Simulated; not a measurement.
# SnO2: what a guessed cell relaxes into, part 2 of 3

Aim: relax a trial structure of SnO2 and see where it ends, then test the end with a random kick.

DFT PBE+D3(BJ), scalar-relativistic, plane waves, PAW.

## Step 4: Final relaxation

The end of the coarse run is made exact in the group found at a tolerance of 0.06 Å and reduced to its primitive cell.

Contents of input.yaml:

```yaml
crystal:
  lattice:
    - [3.9403171262, 0.0, 0.0]
    - [0.0, 3.9403171262, 0.0]
    - [0.0, 0.0, 4.1854232898]
  atoms:
    - { symbol: Sn, position: [0.0, 0.0, 0.0] }
    - { symbol: O, position: [0.0, 0.5, 0.0] }
    - { symbol: O, position: [0.5, 0.0, 0.0] }
basis:
  ecutwfc: 420
kpoints:
  mp_grid: { grid: [12, 12, 12] }
hamiltonian:
  xc: pbe
  dispersion: d3bj
scf:
  occupations: { method: gaussian, width: 0.1 }
output:
  forces: true
  stress: true
  eigenvalues: true
  write_density: true
  write_potential: true
  elf: true
  volumetric_format: npy
relax:
  adjacent_minimum: "off"
  f_tol: 0.01
  max_steps: 80
  cell: { stress_tol: 0.05 }
```

Launch:

```
$ dft run input.yaml --threads 1 --pin off --max-ram 2560MiB --backend cpu --events-out ev --progress --plain --runs-dir out
```

Standard output:

```text
Warning: RAYON_NUM_THREADS=1 ignored (pool sized by the plan → 1); use --threads N
Engine: dft, aarch64-unknown-linux-gnu
Pseudopotentials: kind: paw
Pseudopotential: Sn, paw, valence charge 14, recommended cutoff 420 eV (normal), Sn.paw
Pseudopotential: O, paw, valence charge 6, recommended cutoff 420 eV (normal), O.paw
Functional definition: PBE
  parameter kappa = 0.804
  parameter beta = 0.06672455060314922
  exchange = pbe_x(kappa = kappa, mu = beta*pi^2/3)
  correlation = pbe_c(beta = beta)
Crystal: 3 atoms, lattice volume = 64.983 Å³
Basis set: ecut = 420 eV, 1277 PW (Γ), exchange–correlation on 54×54×60 points (8 copies of the dense FFT grid, shifted against one another)
Bands: 17, of which v1, the nominal top of the filled ones, is band 13 counted from 1 (12 counted from 0)
Symmetry: 16 space group operations
Space group: P4/mmm (ITA 123), of the structure as read, at distance tolerance 4.0e-5 Å
k-points: 196 of 1728
Non-local potential: Sn, projectors of the file, l = 0: 2, l = 1: 2, l = 2: 2, l = 3: 2
Non-local potential: O, projectors of the file, l = 0: 2, l = 1: 2, l = 2: 1
PAW form: soft (Blöchl's): semilocal exchange-correlation on the pseudo side does not see the compensation charge
PAW one-centre angular grid: Sn, 590 points (default); XC on 64 Gauss nodes
PAW one-centre angular grid: O, 110 points (default); XC on 64 Gauss nodes
Initial density: superposition of atomic densities (neutral atoms: chi_scale 0, normalization atom), corrected by the library's trained network
Initial wavefunctions: pseudopotential atomic-orbital guess
Functional: x = pbe(κ = 0.804, μ = 0.2195149727645171), c = pbe(β = 0.06672455060314922)
SCF iter   1: F=—  HF=-7156.555245 eV  |F-HF|=—  |Δ(HF+E_count)|=         —  Δρ=2.87e-3  dr2=3.18e-3  ethr=1.77e-3  ⟨swp⟩=5.5  Hψ=18108  notcnv=0
preconditioner: auto → LDOS  [metal: Δε(μ)=0.034 eV  Ē_g=17.770 eV  σ=0.100 eV  W_gap=0.19  n_scr=18 (ndim 8)  ℏωp=23.5 eV  f_vac=0.285  D(μ)=1.00/eV (n_scr^D=6)  β→1.0]
SCF iter   2: F=—  HF=-7156.559217 eV  |F-HF|=—  |Δ(HF+E_count)|=   3.97e-3  Δρ=7.37e-4  dr2=3.42e-4  ethr=1.22e-5  ⟨swp⟩=2.1  Hψ=7880  notcnv=0
SCF iter   3: F=—  HF=-7156.559299 eV  |F-HF|=—  |Δ(HF+E_count)|=   8.22e-5  Δρ=5.07e-4  dr2=1.40e-4  ethr=1.32e-6  ⟨swp⟩=2.5  Hψ=5672  notcnv=0
SCF iter   4: F=—  HF=-7156.559275 eV  |F-HF|=—  |Δ(HF+E_count)|=   2.41e-5  Δρ=1.60e-4  dr2=1.52e-5  ethr=5.39e-7  ⟨swp⟩=2.1  Hψ=4703  notcnv=0
SCF iter   5: F=—  HF=-7156.559407 eV  |F-HF|=—  |Δ(HF+E_count)|=   1.32e-4  Δρ=4.67e-5  dr2=7.85e-7  ethr=5.85e-8  ⟨swp⟩=2.1  Hψ=5319  notcnv=0
SCF iter   6: F=-7156.559407 eV  HF=-7156.559407 eV  |F-HF|=4.18e-9  |Δ(HF+E_count)|=   4.17e-8  Δρ=7.93e-6  dr2=1.29e-8  ethr=3.85e-10  ⟨swp⟩=10.8  Hψ=24726  notcnv=0
SCF 1 converged in 6 iterations: F = -7156.559407 eV  dr2 = 1.29e-8
relax step   1: F+E_penalty+E_count = -7156.55940697 eV  Δ(F+E_penalty+E_count) = +0.000e0 eV  max|allowed force component| = 1.420e-29 eV/Å  Δτ_max = 0.0000 Å  P = -0.219 GPa  Ω = 64.983 Å³  (6 SCF iters, dr2 threshold 1.00e-7 eV, accepted)
Crystal: 3 atoms, lattice volume = 65.093 Å³
Basis set: ecut = 420 eV, 1279 PW (Γ), exchange–correlation on 54×54×60 points (8 copies of the dense FFT grid, shifted against one another)
Initial density: handed on by an earlier stage of this run
Initial wavefunctions: those handed on with the density
iter 1 solved again at ethr=7.56e-7 eV; its pass at ethr=3.10e-3 eV (dr2=1.97e-4 eV) is discarded
SCF iter   1: F=—  HF=-7156.559296 eV  |F-HF|=—  |Δ(HF+E_count)|=         —  Δρ=5.62e-4  dr2=1.96e-4  ethr=7.56e-7  ⟨swp⟩=2.0  Hψ=20351  notcnv=0
preconditioner: auto → LDOS  [metal: Δε(μ)=0.035 eV  Ē_g=17.792 eV  σ=0.100 eV  W_gap=0.19  n_scr=18 (ndim 8)  ℏωp=23.5 eV  f_vac=0.298  D(μ)=0.94/eV (n_scr^D=6)  β→1.0]
SCF iter   2: F=—  HF=-7156.559408 eV  |F-HF|=—  |Δ(HF+E_count)|=   1.12e-4  Δρ=4.71e-4  dr2=1.22e-4  ethr=7.56e-7  ⟨swp⟩=2.0  Hψ=4908  notcnv=0
SCF iter   3: F=—  HF=-7156.559387 eV  |F-HF|=—  |Δ(HF+E_count)|=   2.08e-5  Δρ=4.52e-5  dr2=1.04e-6  ethr=4.68e-7  ⟨swp⟩=2.0  Hψ=4429  notcnv=0
SCF iter   4: F=-7156.559388 eV  HF=-7156.559388 eV  |F-HF|=9.89e-9  |Δ(HF+E_count)|=   1.78e-7  Δρ=4.28e-6  dr2=9.74e-9  ethr=1.15e-9  ⟨swp⟩=11.6  Hψ=26047  notcnv=0
SCF 2 converged in 4 iterations: F = -7156.559388 eV  dr2 = 9.74e-9
relax step   2: F+E_penalty+E_count = -7156.55938768 eV  Δ(F+E_penalty+E_count) = +1.929e-5 eV  max|allowed force component| = 2.682e-29 eV/Å  Δτ_max = 0.0000 Å  P = -0.044 GPa  Ω = 65.093 Å³  energy of the carried Pulay correction = -3.326e-4 eV  (4 SCF iters, dr2 threshold 3.00e-7 eV, accepted)
Crystal: 3 atoms, lattice volume = 65.309 Å³
iter 1 solved again at ethr=4.59e-7 eV; its pass at ethr=3.10e-3 eV (dr2=1.19e-4 eV) is discarded
SCF iter   1: F=—  HF=-7156.558743 eV  |F-HF|=—  |Δ(HF+E_count)|=         —  Δρ=3.88e-4  dr2=8.85e-5  ethr=4.59e-7  ⟨swp⟩=3.0  Hψ=21352  notcnv=0
preconditioner: auto → LDOS  [metal: Δε(μ)=0.027 eV  Ē_g=17.786 eV  σ=0.100 eV  W_gap=0.15  n_scr=18 (ndim 8)  ℏωp=23.4 eV  f_vac=0.301  D(μ)=0.93/eV (n_scr^D=6)  β→1.0]
SCF iter   2: F=—  HF=-7156.558874 eV  |F-HF|=—  |Δ(HF+E_count)|=   1.31e-4  Δρ=3.21e-4  dr2=6.12e-5  ethr=3.40e-7  ⟨swp⟩=2.0  Hψ=5888  notcnv=0
SCF iter   3: F=—  HF=-7156.558860 eV  |F-HF|=—  |Δ(HF+E_count)|=   1.39e-5  Δρ=4.45e-5  dr2=1.00e-6  ethr=2.35e-7  ⟨swp⟩=2.2  Hψ=4898  notcnv=0
SCF iter   4: F=—  HF=-7156.558861 eV  |F-HF|=—  |Δ(HF+E_count)|=   1.22e-6  Δρ=6.62e-6  dr2=3.10e-8  ethr=3.85e-9  ⟨swp⟩=2.0  Hψ=4665  notcnv=0
SCF iter   5: F=-7156.558861 eV  HF=-7156.558861 eV  |F-HF|=5.04e-10  |Δ(HF+E_count)|=   1.67e-9  Δρ=1.90e-6  dr2=2.18e-9  ethr=1.14e-10  ⟨swp⟩=9.5  Hψ=22741  notcnv=0
SCF 3 converged in 5 iterations: F = -7156.558861 eV  dr2 = 2.18e-9
relax step   3: F+E_penalty+E_count = -7156.55886136 eV  Δ(F+E_penalty+E_count) = +5.263e-4 eV  max|allowed force component| = 4.733e-30 eV/Å  Δτ_max = 0.0000 Å  P = +0.043 GPa  Ω = 65.309 Å³  energy of the carried Pulay correction = -9.635e-4 eV  (5 SCF iters, dr2 threshold 2.96e-8 eV, accepted)
[... 8 lines left out ...]
relax step   4: F+E_penalty+E_count = -7156.55856733 eV  Δ(F+E_penalty+E_count) = +2.940e-4 eV  max|allowed force component| = 8.677e-30 eV/Å  Δτ_max = 0.0000 Å  P = +0.001 GPa  Ω = 65.416 Å³  energy of the carried Pulay correction = -1.269e-3 eV  (4 SCF iters, dr2 threshold 6.72e-9 eV, accepted)
[... 11 lines left out ...]
relax step   5: F+E_penalty+E_count = -7156.55994751 eV  Δ(F+E_penalty+E_count) = -1.380e-3 eV  max|allowed force component| = 7.889e-30 eV/Å  Δτ_max = 0.0000 Å  P = +0.036 GPa  Ω = 65.416 Å³  stress off target by 8.32e-2 GPa  SCF on the basis re-selected at this cell (its energy is not comparable with the rows above)  (7 SCF iters)
[... 11 lines left out ...]
relax step   6: F+E_penalty+E_count = -7156.55918535 eV  Δ(F+E_penalty+E_count) = +7.622e-4 eV  max|allowed force component| = 9.203e-31 eV/Å  Δτ_max = 0.0000 Å  P = +0.019 GPa  Ω = 65.714 Å³  energy of the carried Pulay correction = -8.699e-4 eV  (5 SCF iters, dr2 threshold 1.73e-8 eV, accepted)
[... 11 lines left out ...]
relax step   7: F+E_penalty+E_count = -7156.55857497 eV  Δ(F+E_penalty+E_count) = +6.104e-4 eV  max|allowed force component| = 4.207e-30 eV/Å  Δτ_max = 0.0000 Å  P = -0.000 GPa  Ω = 65.926 Å³  energy of the carried Pulay correction = -1.502e-3 eV  (7 SCF iters, accepted)
[... 9 lines left out ...]
relax step   8: F+E_penalty+E_count = -7156.56016551 eV  Δ(F+E_penalty+E_count) = -1.591e-3 eV  max|allowed force component| = 4.142e-30 eV/Å  Δτ_max = 0.0000 Å  P = +0.016 GPa  Ω = 65.926 Å³  stress off target by 5.02e-2 GPa  SCF on the basis re-selected at this cell (its energy is not comparable with the rows above)  (6 SCF iters)
[... 10 lines left out ...]
relax step   9: F+E_penalty+E_count = -7156.55935244 eV  Δ(F+E_penalty+E_count) = +8.131e-4 eV  max|allowed force component| = 3.287e-30 eV/Å  Δτ_max = 0.0000 Å  P = +0.006 GPa  Ω = 66.224 Å³  energy of the carried Pulay correction = -8.665e-4 eV  (5 SCF iters, dr2 threshold 6.30e-9 eV, accepted)
iter 1 solved again at ethr=5.81e-8 eV; its pass at ethr=3.10e-3 eV (dr2=1.51e-5 eV) is discarded
SCF iter   1: F=—  HF=-7156.559901 eV  |F-HF|=—  |Δ(HF+E_count)|=         —  Δρ=7.43e-5  dr2=2.32e-7  ethr=5.81e-8  ⟨swp⟩=3.3  Hψ=27470  notcnv=0
preconditioner: auto → LDOS  [metal: Δε(μ)=0.049 eV  Ē_g=17.756 eV  σ=0.100 eV  W_gap=0.27  n_scr=18 (ndim 8)  ℏωp=23.3 eV  f_vac=0.313  D(μ)=0.92/eV (n_scr^D=2)  β→1.0]
SCF iter   2: F=—  HF=-7156.560228 eV  |F-HF|=—  |Δ(HF+E_count)|=   3.28e-4  Δρ=2.24e-5  dr2=1.03e-7  ethr=8.90e-10  ⟨swp⟩=3.0  Hψ=6691  notcnv=0
SCF iter   3: F=—  HF=-7156.560228 eV  |F-HF|=—  |Δ(HF+E_count)|=   4.26e-7  Δρ=7.27e-6  dr2=1.32e-8  ethr=3.98e-10  ⟨swp⟩=2.1  Hψ=5626  notcnv=0
SCF iter   4: F=—  HF=-7156.560228 eV  |F-HF|=—  |Δ(HF+E_count)|=   4.34e-7  Δρ=3.24e-6  dr2=5.20e-9  ethr=5.06e-11  ⟨swp⟩=2.5  Hψ=5460  notcnv=0
SCF iter   5: F=—  HF=-7156.560228 eV  |F-HF|=—  |Δ(HF+E_count)|=   4.03e-9  Δρ=3.25e-7  dr2=3.41e-11  ethr=2.00e-11  ⟨swp⟩=2.0  Hψ=4449  notcnv=0
SCF iter   6: F=-7156.560228 eV  HF=-7156.560228 eV  |F-HF|=2.09e-11  |Δ(HF+E_count)|=  2.73e-12  Δρ=9.69e-8  dr2=2.49e-12  ethr=1.00e-12  ⟨swp⟩=6.7  Hψ=16573  notcnv=0
SCF 10 converged in 6 iterations: F = -7156.560228 eV  dr2 = 2.49e-12
relax step  10: F+E_penalty+E_count = -7156.56022843 eV  Δ(F+E_penalty+E_count) = -8.760e-4 eV  max|allowed force component| = 2.104e-30 eV/Å  Δτ_max = 0.0000 Å  P = +0.010 GPa  Ω = 66.224 Å³  stress off target by 3.12e-2 GPa  SCF on the basis re-selected at this cell (its energy is not comparable with the rows above)  (6 SCF iters)
basis re-selected at this cell: Δ(F+E_penalty+E_count) = -8.760e-4 eV, ΔP = +0.004 GPa vs the last step (what re-selecting the basis moved, of the pressure what is left beyond the Pulay correction that the steps carried, after the strain that the cell walked since its last selection, with what the two solves' SCF thresholds leave and, on support functions, any second-order correction that the steps lacked; it is no measure of the basis error at this ecutwfc). This SCF's stress stands 3.12e-2 GPa from its target on what of the cell is left free (relax.cell.stress_tol is 5.00e-2 GPa) and its largest allowed force component is 2.10e-30 eV/Å (relax.f_tol is 1.00e-2 eV/Å): within both
SCF converged after 6 iterations
Free energy (F): -7156.560228 eV
Harris-Foulkes:  -7156.560228 eV  (|F-HF|=2.09e-11)
Internal energy: -7156.555625 eV  (E = F + TS)
E sigma→0 (E₀):  -7156.557927 eV
Entropy (-TS):   -0.004604 eV (-1.535 meV/atom)
Fermi energy:    2.913310 eV
--- Per-component energies (eV) ---
  E_band       = -238.621082
  E_kinetic    = 534.832898
  E_local      = -2585.740794  (includes V_loc(G=0)·N_el)
  E_nonlocal   = 67.022359
  E_hartree    = 1232.045044
  E_xc         = -525.295519
  E_vxc        = -278.590324  (∫ρ·V_xc dr)
  E_paw        = -4461.276593  (= ΣΔE_a)
  E_vpaw       = -440.240175  (= ΣTr[D̂ρ^β])
  E_aug_tail   = 0.004802  (compensation charges beyond the density's cutoff)
  E_ewald      = -1417.809381
  E_disp       = -0.338441  (pairwise vdW)
  E_smearing   = -0.004604  (= −TS)
  E_closure    = 0.000000  (closes the sum)
  Σ components = -7156.560228   (vs F -7156.560228, Δ=0.00e0)
--- Forces (eV/Å), atoms counted from 1 ---
  atom   1  Sn     0.00000000     0.00000000     0.00000000
  atom   2  O      0.00000000     0.00000000     0.00000000
  atom   3  O      0.00000000     0.00000000     0.00000000
  max |Σ_I F_I| component: 8.68e-30 eV/Å
--- Stress (GPa, compression-positive) ---
       -0.000665       0.000000       0.000000
        0.000000      -0.000665       0.000000
        0.000000       0.000000       0.031219
  P = ⅓ Tr σ = 0.0100 GPa (0.100 kbar)
--- Band table (eV; the first three rows and the last of 196) ---
  k-point 0: bands = ["-18.9819", "-18.7770", "-18.1485", "-18.1485", "-17.8121", "-14.7572", "-11.9573", "-2.4936", "-2.4936", "-0.1699", "1.5083", "1.6988", "1.9615", "1.9615", "8.8167", "9.1865", "13.6905"]
  k-point 1: bands = ["-18.9818", "-18.7766", "-18.1487", "-18.1487", "-17.8121", "-14.7546", "-11.9569", "-2.4915", "-2.4915", "-0.2432", "1.5892", "1.6891", "1.9622", "1.9622", "8.3482", "9.6471", "13.6835"]
  k-point 2: bands = ["-18.9816", "-18.7756", "-18.1492", "-18.1492", "-17.8121", "-14.7474", "-11.9557", "-2.4853", "-2.4853", "-0.4178", "1.6630", "1.7900", "1.9649", "1.9649", "7.7468", "10.2522", "13.6643"]
  k-point 195: bands = ["-18.4265", "-18.2679", "-18.1763", "-18.1763", "-17.8639", "-14.2616", "-14.2616", "-5.9815", "0.2633", "1.1499", "1.1499", "1.8472", "3.0685", "4.0167", "9.0638", "11.3059", "11.3059"]
--- Relaxed structure (7 steps of the walk, 7 accepted, 3 SCFs on fresh bases) ---
  F+E_penalty+E_count = -7156.56022843 eV   max|allowed force component| = 2.104e-30 eV/Å   (the final SCF, on the basis selected at the relaxed cell)
  cell:  # Å, volume = 66.2240 Å³
    - [3.9365231866162276, 4.571472796111439e-35, 0.0]
    - [4.571472796111439e-35, 3.9365231866162276, 0.0]
    - [0.0, 0.0, 4.273562783929537]
  atoms:
    - { symbol: Sn, position: [-5.716338381644948e-37, -1.2719202498544588e-37, 0.0] }
    - { symbol: O, position: [-5.156699686809155e-36, 0.5, 0.0] }
    - { symbol: O, position: [0.5, 1.5919979086255558e-37, 0.0] }
```

It took 2.5 min on 1 thread of Arm Neoverse V1, shared host; peak memory 0.47 GiB.

Relaxation path:

| step | energy from step 1 (eV/cell) | largest force component (eV/Å) | pressure (GPa) | volume (Å³) |
| --- | --- | --- | --- | --- |
| 1 | 0.0000 | 0.0000 | -0.22 | 64.98 |
| 2 | 0.0000 | 0.0000 | -0.04 | 65.09 |
| 3 | 0.0005 | 0.0000 | 0.04 | 65.31 |
| 4 | 0.0008 | 0.0000 | 0.00 | 65.42 |
| 5 | -0.0005 | 0.0000 | 0.04 | 65.42 |
| 6 | 0.0002 | 0.0000 | 0.02 | 65.71 |
| 7 | 0.0008 | 0.0000 | 0.00 | 65.93 |
| 8 | -0.0008 | 0.0000 | 0.02 | 65.93 |
| 9 | 0.0001 | 0.0000 | 0.01 | 66.22 |
| 10 | -0.0008 | 0.0000 | 0.01 | 66.22 |

Step 1 is the start. Steps 5, 8, 10 each repeat the geometry before them on a plane-wave basis chosen anew, so the energy can jump there without any move. The walk judges its steps with a correction for the finite basis (Pulay term) that this column leaves out, so accepted steps can climb here and lower ones be refused.

|  | before | after | change |
| --- | --- | --- | --- |
| a (Å) | 3.940 | 3.937 | -0.1 % |
| b (Å) | 3.940 | 3.937 | -0.1 % |
| c (Å) | 4.185 | 4.274 | +2.1 % |
| volume (Å³/atom) | 21.66 | 22.07 | +1.9 % |
| shortest distance (Å) | 1.970 | 1.968 | -0.1 % |
| space group (0.01 Å) | P4/mmm | P4/mmm | same |

The run keeps the 16 symmetry operations of the start, so it could not have lowered the symmetry.

Density in a lattice plane of the grid's cell (edges 3.94 and 3.94 Å, at 0.000 of the third edge), which holds Sn and O.

Values in e/Å³, 12 rows by 12 columns:
```
10.09  6.12  1.81  0.61  1.19  3.43  5.62  3.43  1.19  0.61  1.81  6.12
 2.79  1.81  0.69  0.33  0.50  1.08  1.62  1.08  0.50  0.33  0.69  1.81
 0.79  0.61  0.33  0.17  0.17  0.24  0.30  0.24  0.17  0.17  0.33  0.61
 1.71  1.19  0.50  0.17  0.08  0.07  0.08  0.07  0.08  0.17  0.50  1.19
 4.94  3.43  1.08  0.24  0.07  0.03  0.03  0.03  0.07  0.24  1.08  3.43
 7.66  5.62  1.62  0.30  0.08  0.03  0.02  0.03  0.08  0.30  1.62  5.62
 4.94  3.43  1.08  0.24  0.07  0.03  0.03  0.03  0.07  0.24  1.08  3.43
 1.71  1.19  0.50  0.17  0.08  0.07  0.08  0.07  0.08  0.17  0.50  1.19
 0.79  0.61  0.33  0.17  0.17  0.24  0.30  0.24  0.17  0.17  0.33  0.61
 2.79  1.81  0.69  0.33  0.50  1.08  1.62  1.08  0.50  0.33  0.69  1.81
10.09  6.12  1.81  0.61  1.19  3.43  5.62  3.43  1.19  0.61  1.81  6.12
16.94 10.09  2.79  0.79  1.71  4.94  7.66  4.94  1.71  0.79  2.79 10.09
```
Columns run along the first of these edges and rows up along the second, over one cell in 12 and 12 even steps from the bottom left corner. Atoms in the plane (fractional): Sn at (1.00, 1.00), O at (1.00, 0.50), O at (0.50, 0.00).

ELF in the same plane.

Ten even steps from ' ' (0.00) to '@' (0.86):
```
        ..::::++%%%%##**++**##%%%%++::::..      
      ..::::::++##@@@@@@@@@@@@@@##++::::::..    
......::::::::==**%%@@@@@@@@@@%%**==::::::::....
::::::::::....::==**%%@@@@@@%%**==::....::::::::
::::::::::......::==**######**==::......::::::::
******++==::..    ..::--==--::..    ..::==++****
%%%%%%%%##++::..      ......      ..::++##%%%%%%
##%%@@@@@@##++::..              ..::++##@@@@@@%%
==**%%@@@@%%##==..              ..==##%%@@@@%%**
::==##@@@@@@##++::              ::++##@@@@@@##==
==**%%@@@@%%##==..              ..==##%%@@@@%%**
##%%@@@@@@##++::..              ..::++##@@@@@@%%
%%%%%%%%##++::..      ......      ..::++##%%%%%%
******++==::..    ..::--==--::..    ..::==++****
::::::::::......::==**######**==::......::::::::
::::::::::....::==**%%@@@@@@%%**==::....::::::::
......::::::::==**%%@@@@@@@@@@%%**==::::::::....
      ..::::::++##@@@@@@@@@@@@@@##++::::::..    
        ..::::++%%%%##**++**##%%%%++::::..      
        ..::::++%%%%**==::==**%%%%++::::..      
```
Columns run along the first of these edges and rows up along the second, over one cell in 24 and 20 even steps from the bottom left corner. Atoms in the plane (fractional): Sn at (1.00, 1.00), O at (1.00, 0.50), O at (0.50, 0.00).

Both are smooth fields of the valence electrons: close to the nuclei they are not physical.

The highest ELF values outside the cores: 0.86 beside O, off the lines to its neighbours, 0.6 Å from O.

## Step 5: Changed: pseudopotentials.kind nc, occupations.method fermi_dirac, occupations.width 0.025, ecutwfc left out

Contents of input.yaml:

```yaml
crystal:
  lattice:
    - [3.9365231866, 0.0, 0.0]
    - [0.0, 3.9365231866, 0.0]
    - [0.0, 0.0, 4.2735627839]
  atoms:
    - { symbol: Sn, position: [0.0, 0.0, 0.0] }
    - { symbol: O, position: [0.0, 0.5, 0.0] }
    - { symbol: O, position: [0.5, 0.0, 0.0] }
kpoints:
  mp_grid: { grid: [12, 12, 12] }
hamiltonian:
  xc: pbe
  dispersion: d3bj
  pseudopotentials: { kind: nc }
scf:
  occupations: { method: fermi_dirac, width: 0.025 }
output:
  forces: true
  eigenvalues: true
  stress: true
```

Launch:

```
$ dft run input.yaml --threads 1 --pin off --max-ram 2560MiB --backend cpu --events-out ev --progress --plain --runs-dir out
```

Standard output, shortened:

```text
Warning: RAYON_NUM_THREADS=1 ignored (pool sized by the plan → 1); use --threads N
[...]
Pseudopotentials: kind: nc
Pseudopotential: Sn, nc, valence charge 14, recommended cutoff 979.609905 eV (normal), Sn.nc.paw
Pseudopotential: O, nc, valence charge 6, recommended cutoff 1240 eV (normal), O.nc.paw
[... 1 set-up line as earlier in the session ...]
[...]
Crystal: 3 atoms, lattice volume = 66.224 Å³
[...]
  atom   3  O      0.00000000     0.00000000     0.00000000
[...]
--- Stress (GPa, compression-positive) ---
        0.195249       0.000000       0.000000
        0.000000       0.195249       0.000000
        0.000000       0.000000       0.036053
  P = ⅓ Tr σ = 0.1422 GPa (1.422 kbar)
--- Band table (eV; the first three rows and the last of 196) ---
  k-point 0: bands = ["-18.9425", "-18.7231", "-18.1095", "-18.1095", "-17.7949", "-14.6760", "-11.8800", "-2.4302", "-2.4302", "-0.0947", "1.5874", "1.7707", "2.0366", "2.0366", "8.8849", "9.2640", "13.7571"]
[...]
```

It took 74 s on 1 thread of Arm Neoverse V1, shared host; peak memory 0.87 GiB.

```
    run     ending   energy change  pressure (GPa)  gap (eV)  force (eV/Å)  cycles     time
 step 4  converged               -             0.0      0.00          0.00       -  2.5 min
variant  converged  not comparable             0.1      0.00          0.00       7     74 s
```

Total energies don't compare across a change of potentials; pressure, gap, moments and forces, where computed, barely move.

## Step 6: Reference for the kick test

Contents of input.yaml:

```yaml
crystal:
  lattice:
    - [-3.9365231866, 0.0, 0.0]
    - [0.0, 0.0, -4.2735627839]
    - [0.0, -7.8730463732, 0.0]
  atoms:
    - { symbol: Sn, position: [1.0, 0.0, 0.5] }
    - { symbol: Sn, position: [0.0, 0.0, 0.0] }
    - { symbol: O, position: [1.0, 0.0, 0.75] }
    - { symbol: O, position: [1.0, 0.0, 0.25] }
    - { symbol: O, position: [0.5, 0.0, 1.0] }
    - { symbol: O, position: [0.5, 0.0, 0.5] }
basis:
  ecutwfc: 420
kpoints:
  mp_grid: { grid: [6, 6, 4] }
hamiltonian:
  xc: pbe
  dispersion: d3bj
scf:
  occupations: { method: gaussian, width: 0.2 }
  lower_state_search: "off"
output:
  forces: true
  stress: true
  eigenvalues: true
```

Launch:

```
$ dft run input.yaml --threads 1 --pin off --max-ram 2560MiB --backend cpu --events-out ev --progress --plain --runs-dir out
```

Standard output, shortened:

```text
Warning: RAYON_NUM_THREADS=1 ignored (pool sized by the plan → 1); use --threads N
[...]
[... 4 set-up lines as earlier in the session ...]
[...]
Crystal: 6 atoms, lattice volume = 132.448 Å³
[...]
  atom   3  O      0.00000000     0.00000000     0.00000000
  atom   4  O      0.00000000     0.00000000     0.00000000
  atom   5  O     -0.00000000    -0.00000000    -0.00000000
  atom   6  O     -0.00000000    -0.00000000    -0.00000000
[...]
--- Stress (GPa, compression-positive) ---
       -0.121968       0.000000      -0.000000
        0.000000      -0.063861       0.000000
       -0.000000       0.000000      -0.003050
  P = ⅓ Tr σ = -0.0630 GPa (-0.630 kbar)
--- Band table (eV; the first three rows and the last of 48) ---
[...]
```

Run time: 13 s. Hardware: 1 thread of Arm Neoverse V1, shared host; peak memory 0.43 GiB.

The cell holds 6 atoms, 2 times the relaxed one.

(Continued in part 3 of 3.)
